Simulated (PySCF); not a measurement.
# cyclohexylamine (C6H13N): NMR shifts and electronic excitations in gas and solvents

Aim: compute the NMR shifts and electronic excitations of cyclohexylamine (C6H13N) (`NC1CCCCC1`), and see what a dielectric continuum does where one was used.

Programs: PySCF 2.14.0, with density-fitted response routines of our own. Each step states its level of theory. These are calculated values for one molecule, in the gas phase or a continuum, unless marked as measured. Atoms count from 0, in the outputs and in this text.

**Measured values to compare with.**

From Muller, Mokrushina, Arlt, J. Chem. Eng. Data 57 (2012) 1231, supporting information: dipole moment (phase not stated) 1.31 D.

The results are compared with them further down.

### Step 1. The molecule as given

20 atoms, charge 0, multiplicity 1; geometry from: GFN2-xTB.

Bonds of the start (Å): N0–C1 1.46, C1–C2 1.53, C2–C3 1.53, C3–C4 1.53, C4–C5 1.53, C5–C6 1.53, C6–C1 1.54, N0–H7 1.02, N0–H8 1.01, C1–H9 1.10, C2–H10 1.09, C2–H11 1.09, C3–H12 1.09, C3–H13 1.09, C4–H14 1.09, C4–H15 1.09, C5–H16 1.09, C5–H17 1.09, C6–H18 1.09, C6–H19 1.09.

### Step 2. Geometry optimisation at PBE0-D3(BJ)/def2-SVP

The job: settings as JSON, then the geometry in Å.

```
{"job": {"xc": "PBE0", "basis": "def2-SVP", "d3": "d3bj", "grid": 1, "kind": "geom"}, "charge": 0, "multiplicity": 1}
N      2.453938    -0.485046     0.325563
C      1.034367    -0.214568     0.498399
C      0.226492    -1.321539    -0.178747
C     -1.269224    -1.109259     0.030440
C     -1.698003     0.250970    -0.511475
C     -0.904357     1.363632     0.165809
C      0.591820     1.153346    -0.043066
H      2.689252    -0.483771    -0.662330
H      3.007396     0.238250     0.772833
H      0.839042    -0.245588     1.577828
H      0.449911    -1.321608    -1.248656
H      0.536856    -2.285209     0.226857
H     -1.828576    -1.903055    -0.468915
H     -1.495457    -1.159716     1.097937
H     -1.521350     0.284548    -1.589234
H     -2.766476     0.400302    -0.343115
H     -1.202122     2.334680    -0.236457
H     -1.123202     1.363436     1.236361
H      0.821013     1.204334    -1.111735
H      1.153534     1.946539     0.458667
```

Log:

```text
step   0  E = -290.68528764  max force = 0.015417
step   1  E = -290.68710501  max force = 0.002581
step   2  E = -290.68713973  max force = 0.000872
step   3  E = -290.68714182  max force = 0.000139
optimisation converged
```

Wall time 75 s (1 thread, shared host).

Relaxation path:

```csv
step,energy from step 0 (eV),largest force component (eV/Å)
0,0.0000,0.7928
1,-0.0495,0.1327
2,-0.0504,0.0448
3,-0.0505,0.0071
```

Close pairs (by a distance rule), those that changed most:

```csv
bond,before (Å),after (Å),change (Å)
C2–H10,1.093,1.107,+0.014
C3–H13,1.092,1.105,+0.013
C4–H14,1.093,1.105,+0.013
C6–H18,1.094,1.107,+0.013
C5–H17,1.093,1.105,+0.013
C2–H11,1.091,1.101,+0.010
C4–H15,1.092,1.102,+0.010
C1–H9,1.097,1.107,+0.010
```

The end geometry stands in the next job.

```csv
at the end point,value
point group (found at 0.08 Å tolerance),C1
"rotational constants (GHz, main isotopes)","4.280, 2.218, 1.611"
dipole moment (D),1.23
```

### Step 3. Shielding tensors: PBE0/pcSseg-1 in chloroform

The job: settings as JSON, then the geometry in Å.

```
{"job": {"kind": "nmr", "xc": "PBE0", "basis": "pcSseg-1", "solvent": "chloroform", "pop": true}, "charge": 0, "multiplicity": 1}
N      2.253631    -0.427662     0.134105
C      0.838946    -0.155091     0.309128
C      0.016145    -1.267332    -0.334421
C     -1.482915    -1.055280    -0.155883
C     -1.923392     0.309533    -0.674998
C     -1.118120     1.431374    -0.027978
C      0.380026     1.211809    -0.210760
H      2.484247    -0.403238    -0.859359
H      2.809361     0.308112     0.567082
H      0.635339    -0.183414     1.397264
H      0.255249    -1.295723    -1.415065
H      0.338014    -2.235112     0.080245
H     -2.043606    -1.859089    -0.659627
H     -1.733193    -1.131709     0.917816
H     -1.777928     0.344976    -1.770138
H     -3.001312     0.458800    -0.500801
H     -1.416878     2.409812    -0.437756
H     -1.349380     1.466375     1.052259
H      0.635103     1.273523    -1.286014
H      0.954235     2.009553     0.291415
```

With the program's defaults for keys left out, this is: GIAO PBE0/pcSseg-1 NMR shielding, non-relativistic, IEF-PCM chloroform.

Log:

```text
coarse grid: 15640 points
cycle   1  E = -290.7460938897  dE =  6.823e-01  |g| = 4.573e-01  |ddm| = 3.797e+00
cycle   2  E = -290.7318771210  dE =  1.422e-02  |g| = 5.342e-01  |ddm| = 9.191e-01
cycle   3  E = -290.8013620622  dE = -6.948e-02  |g| = 3.520e-02  |ddm| = 4.912e-01
cycle   4  E = -290.8015952459  dE = -2.332e-04  |g| = 1.048e-02  |ddm| = 4.186e-02
cycle   5  E = -290.8016138544  dE = -1.861e-05  |g| = 5.327e-03  |ddm| = 1.278e-02
cycle   6  E = -290.8016200939  dE = -6.239e-06  |g| = 5.761e-04  |ddm| = 4.126e-03
final grid: 148080 points
cycle   7  E = -290.8433407617  dE = -4.962e-05  |g| = 9.063e-03  |ddm| = 3.469e-02
cycle   8  E = -290.8433312194  dE =  9.542e-06  |g| = 1.112e-02  |ddm| = 1.812e-02
cycle   9  E = -290.8433615861  dE = -3.037e-05  |g| = 3.956e-04  |ddm| = 9.670e-03
cycle  10  E = -290.8433616166  dE = -3.046e-08  |g| = 1.252e-04  |ddm| = 5.303e-04
cycle  11  E = -290.8433616191  dE = -2.541e-09  |g| = 6.465e-05  |ddm| = 1.403e-04
cycle  12  E = -290.8433616200  dE = -8.627e-10  |g| = 6.504e-06  |ddm| = 5.088e-05
converged SCF energy = -290.8433616200

GIAO shielding tensors (ppm)
atom      isotropic    diamagn.    paramagn.     s11        s22        s33       span
  0 N      211.130     315.936    -104.807    176.905    207.556    248.929     72.025
  1 C      132.312     244.161    -111.848    117.453    127.629    151.856     34.403
  2 C      147.203     246.517     -99.314    138.949    142.658    160.001     21.052
  3 C      156.284     246.186     -89.903    153.419    154.316    161.116      7.697
  4 C      156.791     246.640     -89.849    152.099    157.320    160.953      8.854
  5 C      156.925     246.779     -89.854    153.010    154.320    163.446     10.436
  6 C      141.344     248.008    -106.664    128.017    136.086    159.929     31.912
  7 H       31.139      31.807      -0.668     25.130     29.049     39.238     14.108
  8 H       30.485      30.973      -0.487     23.775     27.142     40.539     16.764
  9 H       29.168      31.628      -2.460     25.169     29.356     32.979      7.810
 10 H       30.540      31.374      -0.834     27.095     29.737     34.789      7.694
 11 H       29.474      30.139      -0.665     24.858     28.291     35.272     10.414
 12 H       29.602      28.837       0.765     24.482     27.510     36.814     12.332
 13 H       30.028      30.126      -0.098     26.161     28.044     35.877      9.716
 14 H       30.287      29.928       0.359     26.763     27.978     36.120      9.357
 15 H       29.789      28.527       1.261     25.079     27.464     36.823     11.744
 16 H       29.689      29.069       0.620     24.570     27.619     36.879     12.310
 17 H       30.067      30.415      -0.348     26.224     28.157     35.820      9.596
 18 H       30.551      31.875      -1.323     27.378     29.725     34.552      7.174
 19 H       29.633      31.329      -1.696     25.277     28.786     34.835      9.558
```

Run time: 43 s. Hardware: 1 thread, shared host.

The references, computed at this level on geometries of the same kind, shield at (ppm): ¹H TMS 31.25, ¹³C TMS 185.2, ¹⁵N NH3 267.8. Their shielding less the atom's gives the shift. The references are single molecules in the same continuum, so shifts against H2O, NH3, PH3, H3PO4 or CFCl3 are not on the usual liquid scales and can be off by tens of ppm. Atoms listed in one row are averaged.

```csv
atoms,environment,σ (ppm),δ (ppm)
C1,sp3 CH bonded to N,132.3,52.9
"C2, C6",sp3 CH2 in a ring,144.3,40.9
"C3, C5",sp3 CH2 in a ring,156.6,28.6
C4,sp3 CH2 in a ring,156.8,28.4
H9,hydrogen on an sp3 CH bonded to N,29.17,2.08
"H11, H19",hydrogen on an sp3 CH2 in a ring,29.55,1.69
"H12, H16",hydrogen on an sp3 CH2 in a ring,29.65,1.60
H15,hydrogen on an sp3 CH2 in a ring,29.79,1.46
"H13, H17",hydrogen on an sp3 CH2 in a ring,30.05,1.20
H14,hydrogen on an sp3 CH2 in a ring,30.29,0.96
"H10, H18",hydrogen on an sp3 CH2 in a ring,30.55,0.70
"H7, H8",hydrogen on an amine nitrogen,30.81,0.43
N0,amine nitrogen,211.1,56.7
```

Charges from the same density, by scheme (e):

```csv
atoms,Mulliken,IAO,Hirshfeld,ESP fit
N0,-0.45,-0.59,-0.25,-1.08
C1,-0.12,0.01,0.02,0.48
"C2, C6",-0.18,-0.26,-0.08,-0.25
"C3, C5",-0.22,-0.25,-0.07,0.01
C4,-0.23,-0.25,-0.07,-0.08
```

Mayer bond orders: N0–C1 1.01, C1–C2 1.00, C2–C3 1.04, C3–C4 1.03, C4–C5 1.04, C5–C6 1.03, C6–C1 0.99.

Ring of atoms C1, C2, C3, C4, C5, C6: NICS(0) -3.0, NICS(1) -2.7, NICS(1)zz 2.3 ppm (means of both faces).

### Step 4. Shielding tensors: PBE0/pcSseg-1 in methanol

The job, as its differences from that of step 3:

```diff
@@ -1,2 +1,2 @@
-{"job": {"kind": "nmr", "xc": "PBE0", "basis": "pcSseg-1", "solvent": "chloroform", "pop": true}, "charge": 0, "multiplicity": 1}
+{"job": {"kind": "nmr", "xc": "PBE0", "basis": "pcSseg-1", "solvent": "methanol", "pop": false}, "charge": 0, "multiplicity": 1}
 N      2.253631    -0.427662     0.134105
```

Method: GIAO PBE0/pcSseg-1 NMR shielding, non-relativistic, IEF-PCM methanol.

Log:

```text
coarse grid: 15640 points
cycle   1  E = -290.7488534578  dE =  6.796e-01  |g| = 4.537e-01  |ddm| = 3.797e+00
cycle   2  E = -290.7359031714  dE =  1.295e-02  |g| = 5.260e-01  |ddm| = 8.986e-01
cycle   3  E = -290.8032836309  dE = -6.738e-02  |g| = 3.340e-02  |ddm| = 4.769e-01
cycle   4  E = -290.8034941080  dE = -2.105e-04  |g| = 9.518e-03  |ddm| = 3.798e-02
cycle   5  E = -290.8035092955  dE = -1.519e-05  |g| = 4.952e-03  |ddm| = 1.162e-02
cycle   6  E = -290.8035147380  dE = -5.442e-06  |g| = 5.114e-04  |ddm| = 3.794e-03
final grid: 148080 points
cycle   7  E = -290.8452182696  dE = -4.969e-05  |g| = 9.032e-03  |ddm| = 3.456e-02
cycle   8  E = -290.8452092575  dE =  9.012e-06  |g| = 1.100e-02  |ddm| = 1.796e-02
cycle   9  E = -290.8452390313  dE = -2.977e-05  |g| = 3.668e-04  |ddm| = 9.475e-03
cycle  10  E = -290.8452390573  dE = -2.601e-08  |g| = 1.179e-04  |ddm| = 4.805e-04
cycle  11  E = -290.8452390595  dE = -2.208e-09  |g| = 6.305e-05  |ddm| = 1.339e-04
cycle  12  E = -290.8452390604  dE = -8.203e-10  |g| = 6.009e-06  |ddm| = 4.890e-05
converged SCF energy = -290.8452390604

GIAO shielding tensors (ppm)
atom      isotropic    diamagn.    paramagn.     s11        s22        s33       span
  0 N      212.680     316.532    -103.852    177.967    209.463    250.608     72.641
  1 C      132.390     244.137    -111.747    117.488    127.733    151.948     34.460
  2 C      147.264     246.678     -99.414    139.223    142.251    160.317     21.095
  3 C      156.436     246.202     -89.766    153.523    154.439    161.348      7.825
  4 C      156.970     246.677     -89.707    152.319    157.573    161.018      8.699
  5 C      157.061     246.848     -89.787    153.111    154.463    163.609     10.497
  6 C      141.917     247.934    -106.017    128.750    136.819    160.183     31.434
  7 H       31.011      31.795      -0.784     24.966     28.838     39.228     14.261
  8 H       30.372      30.952      -0.580     23.609     26.956     40.551     16.942
  9 H       29.160      31.662      -2.502     25.141     29.370     32.967      7.826
 10 H       30.476      31.363      -0.888     27.045     29.657     34.724      7.679
 11 H       29.566      30.253      -0.687     24.972     28.399     35.327     10.355
 12 H       29.601      28.832       0.768     24.470     27.511     36.821     12.351
 13 H       30.017      30.129      -0.112     26.145     28.039     35.867      9.722
 14 H       30.264      29.921       0.343     26.734     27.950     36.109      9.375
 15 H       29.788      28.527       1.261     25.067     27.462     36.836     11.769
 16 H       29.684      29.070       0.614     24.558     27.607     36.888     12.330
 17 H       30.057      30.423      -0.366     26.211     28.142     35.818      9.606
 18 H       30.496      31.824      -1.328     27.295     29.656     34.537      7.242
 19 H       29.593      31.271      -1.678     25.187     28.745     34.846      9.659
```

Run time: 39 s. Hardware: 1 thread, shared host.

This run: δ C1 53.1, C2 40.9, C3 28.7, C4 28.5, H9 2.08, H11 1.66 ppm (means over like atoms).

### Step 5. Shielding tensors: WP04/pcSseg-1 in chloroform

The job, as its differences from that of step 4:

```diff
@@ -1,2 +1,2 @@
-{"job": {"kind": "nmr", "xc": "PBE0", "basis": "pcSseg-1", "solvent": "methanol", "pop": false}, "charge": 0, "multiplicity": 1}
+{"job": {"kind": "nmr", "xc": "WP04", "basis": "pcSseg-1", "solvent": "chloroform", "pop": false}, "charge": 0, "multiplicity": 1}
 N      2.253631    -0.427662     0.134105
```

Level: GIAO WP04/pcSseg-1 NMR shielding, non-relativistic, IEF-PCM chloroform.

Log:

```text
coarse grid: 15640 points
cycle   1  E = -298.4645033394  dE =  5.201e-01  |g| = 7.901e-01  |ddm| = 3.932e+00
cycle   2  E = -298.3469157568  dE =  1.176e-01  |g| = 1.050e+00  |ddm| = 1.600e+00
cycle   3  E = -298.6208226958  dE = -2.739e-01  |g| = 6.011e-02  |ddm| = 9.854e-01
cycle   4  E = -298.6215496366  dE = -7.269e-04  |g| = 1.569e-02  |ddm| = 7.291e-02
cycle   5  E = -298.6215881074  dE = -3.847e-05  |g| = 9.042e-03  |ddm| = 1.781e-02
cycle   6  E = -298.6216068218  dE = -1.871e-05  |g| = 7.718e-04  |ddm| = 6.782e-03
cycle   7  E = -298.6216069578  dE = -1.360e-07  |g| = 1.565e-04  |ddm| = 7.963e-04
final grid: 148080 points
cycle   8  E = -298.6859895435  dE = -8.245e-05  |g| = 9.634e-03  |ddm| = 4.171e-02
cycle   9  E = -298.6859707421  dE =  1.880e-05  |g| = 1.301e-02  |ddm| = 1.944e-02
cycle  10  E = -298.6860133986  dE = -4.266e-05  |g| = 5.058e-04  |ddm| = 1.116e-02
cycle  11  E = -298.6860134488  dE = -5.016e-08  |g| = 1.772e-04  |ddm| = 7.015e-04
cycle  12  E = -298.6860134533  dE = -4.551e-09  |g| = 9.857e-05  |ddm| = 1.854e-04
cycle  13  E = -298.6860134553  dE = -1.959e-09  |g| = 8.392e-06  |ddm| = 7.103e-05
cycle  14  E = -298.6860134553  dE = -1.376e-11  |g| = 3.435e-06  |ddm| = 9.517e-06
converged SCF energy = -298.6860134553

GIAO shielding tensors (ppm)
atom      isotropic    diamagn.    paramagn.     s11        s22        s33       span
  0 N      197.904     317.537    -119.632    164.971    196.079    232.662     67.691
  1 C      117.860     247.431    -129.571    102.473    113.732    137.374     34.901
  2 C      135.066     249.484    -114.418    126.656    130.070    148.471     21.815
  3 C      142.818     248.899    -106.081    138.435    141.109    148.911     10.477
  4 C      143.380     249.039    -105.660    139.318    144.674    146.147      6.829
  5 C      143.334     249.430    -106.096    138.088    141.241    150.672     12.583
  6 C      129.738     251.023    -121.285    116.976    123.850    148.390     31.414
  7 H       31.254      32.413      -1.159     25.433     29.512     38.816     13.382
  8 H       30.717      31.244      -0.527     24.370     27.732     40.049     15.679
  9 H       29.487      33.555      -4.067     25.854     29.801     32.807      6.953
 10 H       30.777      32.945      -2.169     27.549     30.106     34.674      7.125
 11 H       29.918      30.804      -0.887     25.621     28.905     35.227      9.605
 12 H       30.047      28.822       1.224     25.399     28.111     36.629     11.230
 13 H       30.381      31.630      -1.249     26.886     28.517     35.741      8.855
 14 H       30.582      31.095      -0.513     27.413     28.415     35.918      8.506
 15 H       30.198      28.223       1.975     25.881     28.062     36.652     10.771
 16 H       30.115      29.087       1.028     25.466     28.197     36.680     11.214
 17 H       30.420      31.927      -1.507     26.953     28.611     35.696      8.743
 18 H       30.766      33.475      -2.709     27.788     30.045     34.465      6.676
 19 H       30.066      32.051      -1.986     25.998     29.343     34.856      8.858
```

It took 52 s on 1 thread, shared host.

In short: δ C1 55.3, C2 40.7, C3 30.0, C4 29.7, H9 2.06, H11 1.56 ppm (means over like atoms).

### Step 6. NMR shieldings: wB97X-D/pcSseg-1 in chloroform

The job, as its differences from that of step 5:

```diff
@@ -1,2 +1,2 @@
-{"job": {"kind": "nmr", "xc": "WP04", "basis": "pcSseg-1", "solvent": "chloroform", "pop": false}, "charge": 0, "multiplicity": 1}
+{"job": {"kind": "nmr", "xc": "wB97X-D", "basis": "pcSseg-1", "solvent": "chloroform", "pop": false}, "charge": 0, "multiplicity": 1}
 N      2.253631    -0.427662     0.134105
```

Method: GIAO wB97X-D/pcSseg-1 NMR shielding, non-relativistic, IEF-PCM chloroform.

Log:

```text
coarse grid: 15640 points
cycle   1  E = -291.0222036360  dE =  1.003e+00  |g| = 3.542e-01  |ddm| = 3.780e+00
cycle   2  E = -291.0408275923  dE = -1.862e-02  |g| = 2.691e-01  |ddm| = 5.318e-01
cycle   3  E = -291.0557263838  dE = -1.490e-02  |g| = 3.627e-02  |ddm| = 2.013e-01
cycle   4  E = -291.0560229502  dE = -2.966e-04  |g| = 1.139e-02  |ddm| = 3.955e-02
cycle   5  E = -291.0560507818  dE = -2.783e-05  |g| = 4.483e-03  |ddm| = 1.338e-02
cycle   6  E = -291.0560556845  dE = -4.903e-06  |g| = 5.389e-04  |ddm| = 4.485e-03
final grid: 148080 points
cycle   7  E = -291.1014081663  dE = -2.640e-04  |g| = 5.144e-03  |ddm| = 5.158e-02
cycle   8  E = -291.1014127227  dE = -4.556e-06  |g| = 4.116e-03  |ddm| = 1.085e-02
cycle   9  E = -291.1014160361  dE = -3.313e-06  |g| = 6.192e-04  |ddm| = 2.885e-03
cycle  10  E = -291.1014161726  dE = -1.366e-07  |g| = 2.031e-04  |ddm| = 1.560e-03
cycle  11  E = -291.1014161840  dE = -1.138e-08  |g| = 6.383e-05  |ddm| = 2.736e-04
cycle  12  E = -291.1014161859  dE = -1.892e-09  |g| = 1.129e-05  |ddm| = 1.758e-04
cycle  13  E = -291.1014161860  dE = -1.003e-10  |g| = 3.459e-06  |ddm| = 4.005e-05
converged SCF energy = -291.1014161860

GIAO shielding tensors (ppm)
atom      isotropic    diamagn.    paramagn.     s11        s22        s33       span
  0 N      212.781     316.613    -103.832    178.428    210.636    249.280     70.852
  1 C      133.004     244.062    -111.059    118.182    128.137    152.691     34.509
  2 C      147.831     246.795     -98.964    139.723    143.190    160.581     20.857
  3 C      157.087     246.155     -89.067    154.348    155.334    161.579      7.231
  4 C      157.525     246.625     -89.099    153.198    157.894    161.483      8.285
  5 C      157.674     246.772     -89.098    153.958    155.336    163.727      9.769
  6 C      142.297     248.213    -105.916    129.042    137.273    160.574     31.532
  7 H       31.223      31.972      -0.750     25.166     29.194     39.307     14.141
  8 H       30.610      31.061      -0.451     23.854     27.312     40.663     16.809
  9 H       29.313      31.889      -2.576     25.325     29.522     33.091      7.765
 10 H       30.661      31.656      -0.995     27.220     29.856     34.906      7.686
 11 H       29.628      30.290      -0.661     24.988     28.455     35.442     10.454
 12 H       29.780      28.892       0.888     24.682     27.655     37.002     12.320
 13 H       30.192      30.351      -0.158     26.356     28.177     36.043      9.687
 14 H       30.426      30.129       0.298     26.932     28.094     36.254      9.323
 15 H       29.942      28.553       1.389     25.205     27.604     37.018     11.813
 16 H       29.868      29.132       0.737     24.776     27.765     37.065     12.289
 17 H       30.234      30.641      -0.407     26.422     28.287     35.994      9.572
 18 H       30.667      32.134      -1.468     27.489     29.820     34.690      7.201
 19 H       29.782      31.455      -1.673     25.382     28.926     35.038      9.656
```

Wall time 52 s (1 thread, shared host).

This run: δ C1 52.3, C2 40.2, C3 27.9, C4 27.8, H9 2.05, H11 1.66 ppm (means over like atoms).

(Continued in part 2 of 2.)
